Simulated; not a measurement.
# P vacancy in BP, part 4 of 4

Aim: make a P vacancy in a supercell of 16 atoms of BP, relax it, in the charges +2, +1, 0, and find its formation energy, moment and surroundings.

DFT PBE, scalar-relativistic, plane waves, PAW.

## (10) Charge +2, second spin start

From the relaxed positions the run starts again with a total moment of 3 μB; the lower of the two states is kept.

Contents of input.yaml:

```yaml
crystal:
  lattice:
    - [0.0, 0.0, -5.3056159633]
    - [3.1997435156, -5.5421183401, 0.0]
    - [-6.3994870311, -1.0e-10, 0.0]
  atoms:
    - { symbol: B, position: [0.5795887504, 0.3333333333, 0.1666666667], spin: 0.75 }
    - { symbol: B, position: [0.5176243091, 0.8333745235, 0.166749047] }
    - { symbol: B, position: [0.5176243091, 0.333250953, 0.6666254765] }
    - { symbol: B, position: [0.5176243091, 0.8333745235, 0.6666254765] }
    - { symbol: B, position: [0.9870593167, 0.1397464094, 0.3602535906], spin: 0.75 }
    - { symbol: B, position: [0.9870593167, 0.7205071812, 0.3602535906], spin: 0.75 }
    - { symbol: B, position: [0.9870593167, 0.1397464094, 0.7794928188], spin: 0.75 }
    - { symbol: B, position: [1.0150730757, 0.6666666667, 0.8333333333] }
    - { symbol: P, position: [0.1159468625, 0.8295435178, 0.1590870355] }
    - { symbol: P, position: [0.1159468625, 0.3409129645, 0.6704564822] }
    - { symbol: P, position: [0.1159468625, 0.8295435178, 0.6704564822] }
    - { symbol: P, position: [0.6109553469, 0.1677608196, 0.3322391804] }
    - { symbol: P, position: [0.6109553469, 0.6644783608, 0.3322391804] }
    - { symbol: P, position: [0.6109553469, 0.1677608196, 0.8355216392] }
    - { symbol: P, position: [0.5852015532, 0.6666666667, 0.8333333333] }
  host:
    lattice:
      - [3.1997435155, 0.0, 0.0]
      - [-1.5998717578, 2.77105917, 0.0]
      - [0.0, 0.0, 5.3056159633]
    atoms:
      - { symbol: B, position: [0.6666666667, 0.3333333333, 0.500379115] }
      - { symbol: B, position: [0.3333333333, 0.6666666667, 0.000379115] }
      - { symbol: P, position: [0.6666666667, 0.3333333333, 0.874620885] }
      - { symbol: P, position: [0.3333333333, 0.6666666667, 0.374620885] }
total_charge: 2
basis:
  ecutwfc: 420
  xc_grid: 2
kpoints:
  mp_grid: { grid: [1, 1, 1], shift: [0.0, 0.0, 0.0] }
hamiltonian:
  xc: pbe
scf:
  occupations: { method: gaussian, width: 0.01 }
output:
  forces: true
  stress: false
  eigenvalues: true
  populations: true
  charged_corrections:
    defect_position: [0.12537912, 0.33333333, 0.16666667]
    epsilon: [[9.0331, 0.0, 0.0], [0.0, 9.0331, 0.0], [0.0, 0.0, 9.5572]]
magnetization:
  spin_polarized: true
relax:
  adjacent_minimum: "off"
  f_tol: 0.025
  max_steps: 45
```

Launch:

```console
$ dft run input.yaml --threads 4 --pin off --max-ram 8192MiB --backend cpu --events-out ev --progress --plain --runs-dir out
```

The program printed:

```text
Warning: RAYON_NUM_THREADS=4 ignored (pool sized by the plan → 4); use --threads N
Engine: dft, x86_64-unknown-linux-gnu
Pseudopotentials: kind: paw
Pseudopotential: B, paw, valence charge 3, recommended cutoff 420 eV (normal), B.paw
Pseudopotential: P, paw, valence charge 5, recommended cutoff 420 eV (normal), P.paw
Functional definition: PBE
  parameter kappa = 0.804
  parameter beta = 0.06672455060314922
  exchange = pbe_x(kappa = kappa, mu = beta*pi^2/3)
  correlation = pbe_c(beta = beta)
Crystal: 15 atoms, lattice volume = 188.173 Å³
Basis set: ecut = 420 eV, 3689 PW (Γ), exchange–correlation on 72×90×90 points (8 copies of the dense FFT grid, shifted against one another)
Bands: 45, of which v1, the nominal top of the filled ones, is band 29 counted from 1 (28 counted from 0)
Symmetry: 6 space group operations
Space group: P3m1 (ITA 156), of the structure as read, at distance tolerance 5.7e-5 Å
Magnetic group: BNS 156.49 (UNI 1279), of the structure as read, at distance tolerance 5.7e-5 Å
k-points: 1
Non-local potential: B, projectors of the file, l = 0: 2, l = 1: 2, l = 2: 1
Non-local potential: P, projectors of the file, l = 0: 2, l = 1: 2, l = 2: 2
PAW form: soft (Blöchl's): semilocal exchange-correlation on the pseudo side does not see the compensation charge
PAW one-centre angular grid: B, 110 points (default); XC on 64 Gauss nodes
PAW one-centre angular grid: P, 110 points (default); XC on 64 Gauss nodes
Initial density: superposition of atomic densities (chi_scale 0.1, normalization cell)
Starting moments: Σ|m| = 3 μB on 4 of 15 sites
Initial wavefunctions: pseudopotential atomic-orbital guess
Functional: x = pbe(κ = 0.804, μ = 0.2195149727645171), c = pbe(β = 0.06672455060314922)
SCF iter   1: F=—  HF=-6556.307738 eV  |F-HF|=—  |Δ(HF+E_count)|=         —  Δρ=5.22e-2 (↑4.62e-2 ↓5.22e-2)  dr2=1.74e1  dr2_m=2.14e-1  M=1.000 μB ∫|m|=1.317 μB  β_m=0.30  ethr=3.10e-3  ⟨swp⟩=8.0  Hψ=526  notcnv=0
preconditioner: auto → Resta (q_TF=auto, 2.236 Å⁻¹)  ε∞=4.8  [insulator: Δε(μ)=0.566 eV  Ē_g=10.498 eV  σ=0.010 eV  W_gap=1.00  n_scr=26 (ndim 8)  ℏωp=20.4 eV  f_vac=0.000  D(μ)=0.00/eV (n_scr^D=0)  ε∞_Penn≈4.8]
spin=Collinear: Resta preconditioning applied to the charge; magnetization (m = ρ↑ − ρ↓) channel mixes plain (no charge-response kernel on spin).
SCF iter   2: F=—  HF=-6553.225812 eV  |F-HF|=—  |Δ(HF+E_count)|=    3.08e0  Δρ=3.67e-2 (↑3.19e-2 ↓3.67e-2)  dr2=8.27e0  dr2_m=1.18e-1  M=1.000 μB ∫|m|=1.251 μB  β_m=0.30  ethr=3.10e-3  ⟨swp⟩=2.0  Hψ=162  notcnv=0  defer=19
SCF iter   3: F=—  HF=-6550.670452 eV  |F-HF|=—  |Δ(HF+E_count)|=    2.56e0  Δρ=1.03e-2 (↑9.51e-3 ↓1.03e-2)  dr2=5.31e-1  dr2_m=6.76e-2  M=1.000 μB ∫|m|=1.215 μB  β_m=0.30  ethr=3.10e-3  ⟨swp⟩=4.0  Hψ=158  notcnv=0  defer=19
SCF iter   4: F=—  HF=-6550.610571 eV  |F-HF|=—  |Δ(HF+E_count)|=   5.99e-2  Δρ=5.52e-3 (↑4.94e-3 ↓5.52e-3)  dr2=4.86e-2  dr2_m=3.81e-2  M=1.000 μB ∫|m|=1.191 μB  β_m=0.30  ethr=9.31e-4  ⟨swp⟩=3.5  Hψ=171  notcnv=0  defer=18
SCF iter   5: F=—  HF=-6550.651670 eV  |F-HF|=—  |Δ(HF+E_count)|=   4.11e-2  Δρ=3.93e-3 (↑3.82e-3 ↓3.93e-3)  dr2=1.25e-2  dr2_m=2.21e-2  M=1.000 μB ∫|m|=1.174 μB  β_m=0.30  ethr=8.52e-5  ⟨swp⟩=4.0  Hψ=148  notcnv=0  defer=18
SCF iter   6: F=—  HF=-6550.680411 eV  |F-HF|=—  |Δ(HF+E_count)|=   2.87e-2  Δρ=2.75e-3 (↑2.75e-3 ↓2.73e-3)  dr2=8.71e-4  dr2_m=1.28e-2  M=1.000 μB ∫|m|=1.161 μB  β_m=0.30  ethr=2.20e-5  ⟨swp⟩=3.0  Hψ=163  notcnv=0  defer=18
SCF iter   7: F=—  HF=-6550.691530 eV  |F-HF|=—  |Δ(HF+E_count)|=   1.11e-2  Δρ=2.11e-3 (↑2.08e-3 ↓2.11e-3)  dr2=3.62e-4  dr2_m=7.49e-3  M=1.000 μB ∫|m|=1.152 μB  β_m=0.30  ethr=1.53e-6  ⟨swp⟩=2.0  Hψ=153  notcnv=0  defer=18
Mixer restart at iter 7: flushing history
spin-set hold released at iteration 7 (site moments contracting): the magnetisation degrees of freedom join the quasi-Newton model from the next iteration; the mixer history was flushed
SCF iter   8: F=—  HF=-6550.697927 eV  |F-HF|=—  |Δ(HF+E_count)|=   6.40e-3  Δρ=1.62e-3 (↑1.60e-3 ↓1.62e-3)  dr2=2.01e-4  dr2_m=4.43e-3  M=1.000 μB ∫|m|=1.147 μB  β_m=0.65  ethr=6.34e-7  ⟨swp⟩=2.0  Hψ=143  notcnv=0  defer=18
SCF iter   9: F=—  HF=-6550.707351 eV  |F-HF|=—  |Δ(HF+E_count)|=   9.42e-3  Δρ=1.62e-4 (↑1.43e-4 ↓1.62e-4)  dr2=2.82e-5  dr2_m=3.64e-5  M=1.000 μB ∫|m|=1.147 μB  β_m=0.82  ethr=3.53e-7  ⟨swp⟩=3.0  Hψ=216  notcnv=0  defer=18
SCF iter  10: F=—  HF=-6550.707426 eV  |F-HF|=—  |Δ(HF+E_count)|=   7.50e-5  Δρ=3.42e-5 (↑2.95e-5 ↓3.42e-5)  dr2=2.14e-6  dr2_m=1.47e-6  M=1.000 μB ∫|m|=1.147 μB  β_m=0.91  ethr=2.74e-8  ⟨swp⟩=14.5  Hψ=594  notcnv=0
SCF iter  11: F=—  HF=-6550.707430 eV  |F-HF|=—  |Δ(HF+E_count)|=   4.11e-6  Δρ=6.67e-6 (↑6.67e-6 ↓6.27e-6)  dr2=2.64e-7  dr2_m=4.06e-8  M=1.000 μB ∫|m|=1.146 μB  β_m=0.93  ethr=3.75e-9  ⟨swp⟩=6.0  Hψ=333  notcnv=0
SCF iter  12: F=-6550.707430 eV  HF=-6550.707430 eV  |F-HF|=1.24e-8  |Δ(HF+E_count)|=   1.31e-7  Δρ=2.34e-6 (↑2.34e-6 ↓1.94e-6)  dr2=2.95e-8  dr2_m=4.26e-9  M=1.000 μB ∫|m|=1.146 μB  ethr=4.63e-10  ⟨swp⟩=3.0  Hψ=165  notcnv=0
SCF 1 converged in 12 iterations: F = -6550.707430 eV  dr2 = 2.95e-8
relax step   1: F+E_penalty+E_count = -6550.70743029 eV  Δ(F+E_penalty+E_count) = +0.000e0 eV  max|allowed force component| = 1.051e-2 eV/Å  Δτ_max = 0.0000 Å  (12 SCF iters, dr2 threshold 1.56e-5 eV, accepted)
Initial density: handed on by an earlier stage of this run
Starting moments: Σ|m| = 3 μB on 4 of 15 sites; this step starts from the density that it was given
Initial wavefunctions: those handed on with the density
iter 1 solved again at ethr=5.15e-11 eV; its pass at ethr=3.10e-3 eV (dr2=2.94e-8 eV) is discarded
SCF iter   1: F=—  HF=-6550.707430 eV  |F-HF|=—  |Δ(HF+E_count)|=         —  Δρ=2.35e-6 (↑2.35e-6 ↓1.96e-6)  dr2=3.01e-8  dr2_m=4.34e-9  M=1.000 μB ∫|m|=1.146 μB  β_m=0.30  ethr=5.15e-11  ⟨swp⟩=1.0  Hψ=228  notcnv=0
preconditioner: auto → Resta (q_TF=auto, 2.236 Å⁻¹)  ε∞=4.9  [insulator: Δε(μ)=0.688 eV  Ē_g=10.287 eV  σ=0.010 eV  W_gap=1.00  n_scr=26 (ndim 8)  ℏωp=20.4 eV  f_vac=0.001  D(μ)=0.00/eV (n_scr^D=0)  ε∞_Penn≈4.9]
spin=Collinear: Resta preconditioning applied to the charge; magnetization (m = ρ↑ − ρ↓) channel mixes plain (no charge-response kernel on spin).
iter 2 did not close the SCF: its close was put off for a magnetic moment that had not settled (scf_convergence_deferred on its scf_iter line)
SCF iter   2: F=-6550.707430 eV  HF=-6550.707430 eV  |F-HF|=1.13e-8  |Δ(HF+E_count)|=   8.00e-9  Δρ=1.76e-6 (↑1.76e-6 ↓1.53e-6)  dr2=1.60e-8  dr2_m=2.70e-9  M=1.000 μB ∫|m|=1.146 μB  β_m=0.65  ethr=5.15e-11  ⟨swp⟩=3.0  Hψ=188  notcnv=0
SCF iter   3: F=-6550.707430 eV  HF=-6550.707430 eV  |F-HF|=1.13e-9  |Δ(HF+E_count)|=   1.75e-8  Δρ=4.71e-7 (↑4.71e-7 ↓4.24e-7)  dr2=1.64e-9  dr2_m=1.68e-10  M=1.000 μB ∫|m|=1.146 μB  ethr=2.80e-11  ⟨swp⟩=2.0  Hψ=250  notcnv=0
SCF 2 converged in 3 iterations: F = -6550.707430 eV  dr2 = 1.64e-9
relax step   2: F+E_penalty+E_count = -6550.70743030 eV  Δ(F+E_penalty+E_count) = -1.513e-8 eV  max|allowed force component| = 1.051e-2 eV/Å  Δτ_max = 0.0000 Å  (3 SCF iters, accepted)
SCF converged after 3 iterations
Magnetization: 1.0000 μB (29.0000 up, 28.0000 down)
Absolute magnetization: 1.1506 μB (∫|ρ↑−ρ↓|, with the PAW one-centre terms)
Spin contamination: 0.0047 ħ² per cell (⟨S²⟩ above its minimum at these occupations)
Per-site moments (μB) at R_I (Å): [(0.1642993148399255, 0.7601446398451438), (0.004356655390749356, 0.7764454772681022), (0.0043566553907493965, 0.7764454772681022), (0.004356655390749374, 0.7764454772681024), (0.018664687609519646, 0.7728303054459826), (0.018664687609519597, 0.7728303054459822), (0.018664687609519615, 0.7728303054459827), (0.005157837543030997, 0.7767476069955016), (0.010042034986072468, 0.7728303054459825), (0.010042034986072491, 0.7728303054459826), (0.010042034986072472, 0.7728303054459822), (0.006953026164158226, 0.7601446398451441), (0.006953026164158203, 0.7601446398451438), (0.006953026164158228, 0.7601446398451445), (0.006282637640688009, 0.7764454772681022)]
Free energy (F): -6550.707430 eV
Harris-Foulkes:  -6550.707430 eV  (|F-HF|=1.13e-9)
Internal energy: -6550.707430 eV  (E = F + TS)
E sigma→0 (E₀):  -6550.707430 eV
Fermi energy:    7.561306 eV
--- Per-component energies (eV) ---
  E_band       = 77.856539
  E_kinetic    = 868.031766
  E_local      = -775.671736  (includes V_loc(G=0)·N_el)
  E_nonlocal   = 321.562815
  E_hartree    = 223.629277
  E_xc         = -671.878360
  E_vxc        = -709.956857  (∫ρ·V_xc dr)
  E_paw        = -4613.263495  (= ΣΔE_a)
  E_vpaw       = -73.368435  (= ΣTr[D̂ρ^β])
  E_aug_tail   = -0.000000  (compensation charges beyond the density's cutoff)
  E_ewald      = -1903.117698
  E_smearing   = -0.000000  (= −TS)
  E_closure    = -0.000000  (closes the sum)
  E_deformation_potential = 29.676372  (in the stress; not in F)
  Σ components = -6550.707430   (vs F -6550.707430, Δ=0.00e0)
--- Forces (eV/Å), atoms counted from 1 ---
  atom   1  B      0.00000000     0.00000000    -0.00755586
  atom   2  B     -0.00533026    -0.00307742     0.00020917
  atom   3  B     -0.00000000     0.00615485     0.00020917
  atom   4  B      0.00533026    -0.00307742     0.00020917
  atom   5  B      0.00169028    -0.00097588    -0.00515600
  atom   6  B     -0.00000000     0.00195177    -0.00515600
  atom   7  B     -0.00169028    -0.00097588    -0.00515600
  atom   8  B      0.00000000     0.00000000    -0.00847612
  atom   9  P     -0.00909978    -0.00525376     0.00216690
  atom  10  P     -0.00000000     0.01050752     0.00216690
  atom  11  P      0.00909978    -0.00525376     0.00216690
  atom  12  P      0.00335280    -0.00193574     0.00487317
  atom  13  P     -0.00000000     0.00387148     0.00487317
  atom  14  P     -0.00335280    -0.00193574     0.00487317
  atom  15  P     -0.00000000    -0.00000000     0.00974962
  max |Σ_I F_I| component: 2.66e-6 eV/Å
--- Charged-cell corrections in eV (Makov–Payne, q = +2.000 e, ε = [9.033, 9.033, 9.557]) ---
  F (periodic)     = -6550.707430  (uncorrected; the corrections below are reported, never added to it)
  E_corr1          = +1.551701  (monopole, q²α_M/2ε̄L, of the cell on which ε is isotropic)
  F Makov-Payne    = -6549.155729  (F + E_corr1; no measured alignment; for a localised charge, not one spread in a band: unchecked)
  no potential alignment in this run, which stands beside a crystal: run the host's input off dft write-host-input, and read the two finished runs by dft place-levels (neither reads a slab, a wire or a sheet, whose cell leaves a vacuum)
--- Band table (eV) ---
  k-point 0 ↑: bands = ["-7.3515", "-4.6076", "-4.4731", "-4.4731", "-3.9741", "-2.9679", "-2.9679", "-1.2148", "-0.5036", "-0.3207", "-0.3207", "0.1034", "1.4702", "1.4702", "2.2541", "2.2541", "3.1595", "3.7599", "3.7599", "3.8481", "4.9793", "4.9793", "5.2823", "5.2823", "5.6619", "5.8674", "6.7381", "6.7381", "7.2172", "9.4309", "9.7623", "9.7623", "9.9004", "10.4988", "10.4988", "11.0782", "11.7967", "12.2166", "12.2166", "12.7159", "12.7159", "13.4097", "13.8026", "13.8026", "13.9609"]
  k-point 0 ↓: bands = ["-7.3003", "-4.5198", "-4.4325", "-4.4325", "-3.9312", "-2.9197", "-2.9197", "-1.0505", "-0.4302", "-0.2990", "-0.2990", "0.2387", "1.5282", "1.5282", "2.3114", "2.3114", "3.2530", "3.8068", "3.8068", "3.8684", "5.0409", "5.0409", "5.3461", "5.3461", "5.8502", "5.8974", "6.7829", "6.7829", "7.9054", "9.6722", "9.7976", "9.7976", "10.0123", "10.6065", "10.6065", "11.1905", "12.0346", "12.3360", "12.3360", "12.7499", "12.7499", "13.4140", "13.8758", "13.8758", "14.0125"]
--- Relaxed structure (2 steps of the walk, 2 accepted, 0 SCFs on fresh bases) ---
  F+E_penalty+E_count = -6550.70743030 eV   max|allowed force component| = 1.051e-2 eV/Å
  atoms:
    - { symbol: B, position: [0.5795887504, 0.3333333333333334, 0.1666666666666667] }
    - { symbol: B, position: [0.5176243091000001, 0.8333745234999999, 0.16674904699999996] }
    - { symbol: B, position: [0.5176243091000001, 0.33325095300000007, 0.6666254765] }
    - { symbol: B, position: [0.5176243091000001, 0.8333745235, 0.6666254765] }
    - { symbol: B, position: [0.9870593167000001, 0.13974640940000002, 0.36025359059999995] }
    - { symbol: B, position: [0.9870593167000001, 0.7205071812, 0.3602535906] }
    - { symbol: B, position: [0.9870593167000001, 0.13974640940000002, 0.7794928188] }
    - { symbol: B, position: [1.0150730757, 0.6666666666666666, 0.8333333333333334] }
    - { symbol: P, position: [0.11594686250000001, 0.8295435177666666, 0.1590870355333333] }
    - { symbol: P, position: [0.11594686250000001, 0.3409129644666667, 0.6704564822333333] }
    - { symbol: P, position: [0.11594686250000001, 0.8295435177666666, 0.6704564822333332] }
    - { symbol: P, position: [0.6109553469000001, 0.16776081960000003, 0.3322391804] }
    - { symbol: P, position: [0.6109553469000001, 0.6644783608, 0.33223918039999994] }
    - { symbol: P, position: [0.6109553469000001, 0.16776081960000003, 0.8355216391999999] }
    - { symbol: P, position: [0.5852015532, 0.6666666666666666, 0.8333333333333334] }
--- Löwdin populations: 15 sites ---
  site symbol       q [e]    m [muB]
     0      B      3.4677     0.5092
     1      B      3.5721     0.0127
     2      B      3.5721     0.0127
     3      B      3.5721     0.0127
     4      B      3.3573     0.0762
     5      B      3.3573     0.0762
     6      B      3.3573     0.0762
     7      B      3.6001     0.0224
     8      P      4.0762     0.0286
     9      P      4.0762     0.0286
    10      P      4.0762     0.0286
    11      P      4.0765     0.0199
    12      P      4.0765     0.0199
    13      P      4.0765     0.0199
    14      P      4.0512     0.0205
  spilling = 0.011133 (of n_electrons = 57.000000)
```

It took 2.3 s on 4 threads of AMD EPYC 7R43 (Zen 3), shared host; peak memory 0.41 GiB.

Step by step:

| step | energy from step 1 (eV/cell) | largest force component (eV/Å) |
| --- | --- | --- |
| 1 | 0.0000 | 0.0105 |
| 2 | 0.0000 | 0.0105 |

Step 1 is the start. Step 2 solves the same geometry again.

The cell's moment is 1.00 μB; within the atoms' spheres the largest parts sit on B1 (0.16).

Both starts end within 3 meV of each other, with 1.00 and 1.00 μB.

## (11) Energies of the defect

| charge | E(defect cell) - E(host) (eV) | image and alignment correction (eV) | over the neutral state, Fermi level at the valence top (eV) | formation energy (eV) | moment over the host's (μB) | largest move (Å) | neighbours |
| --- | --- | --- | --- | --- | --- | --- | --- |
| +2 | 738.690 | -2.124 | 0.492 | -0.17 | 1.00 | 0.47 | 3 B at 2.27 Å, 1 B at 2.41 Å |
| +1 | 746.104 | -1.241 | -0.682 | -1.34 | 0.00 | 0.15 | 3 B at 2.06 Å, 1 B at 2.13 Å |
| 0 | 755.016 | 0.000 | 0.000 | -0.66 | 1.00 | 0.69 | 1 B at 2.54 Å, 3 B at 2.65 Å |

Atoms are taken from and returned to the elements' standard states: P -755.674 eV an atom at this level. Charged cells are corrected for image charges with the static dielectric tensor and aligned with the host's potential at far atoms (dft place-levels); the valence top of the host lies at 9.471 eV on the runs' scale, and no band-filling term is added.

| Fermi level (eV) | charge +2 | charge +1 | charge 0 |
| --- | --- | --- | --- |
| 0.00 | -0.17 | -1.34 | -0.66 |
| 0.27 | 0.37 | -1.07 | -0.66 |
| 0.54 | 0.91 | -0.80 | -0.66 |
| 0.81 | 1.45 | -0.53 | -0.66 |
| 1.08 | 1.99 | -0.26 | -0.66 |

## (12) What came out

This closing draws on all 4 parts.

```
                                                  quantity                         value
        formation energy, neutral (Γ alone, not converged)                      -0.66 eV
                                 moment, neutral (Γ alone)                       1.00 μB
nearest atoms after relaxation, one image of each, neutral  1 B at 2.54 Å, 3 B at 2.65 Å
                       level (+2/+1) above the valence top    -1.17 eV (outside the gap)
                        level (+1/0) above the valence top                       0.68 eV
```

In words: The zone centre alone is far too coarse a mesh for this cell, so these numbers show that error and are not the defect's properties. The neutral defect changes the cell's moment by 1.00 μB. Among the charges computed the stable one is +1 at the valence top, changing to 0 at 0.68 eV, in a gap of 1.08 eV. In charge +2 the extra carrier would gain by moving to a band edge of the host at this level and cell size; a small cell and a semilocal functional both favour that, so a real bound level isn't ruled out. The alignment term, up to 3.68 eV here, is marked as doubtful by the program in a cell of this size. Levels are placed in the host's Kohn-Sham gap, which is usually too small at this level and squeezes them. A cell of 16 sites leaves finite-size errors of tenths of an eV, or more where the defect fills or empties host bands. A distortion of lower symmetry was not tried.
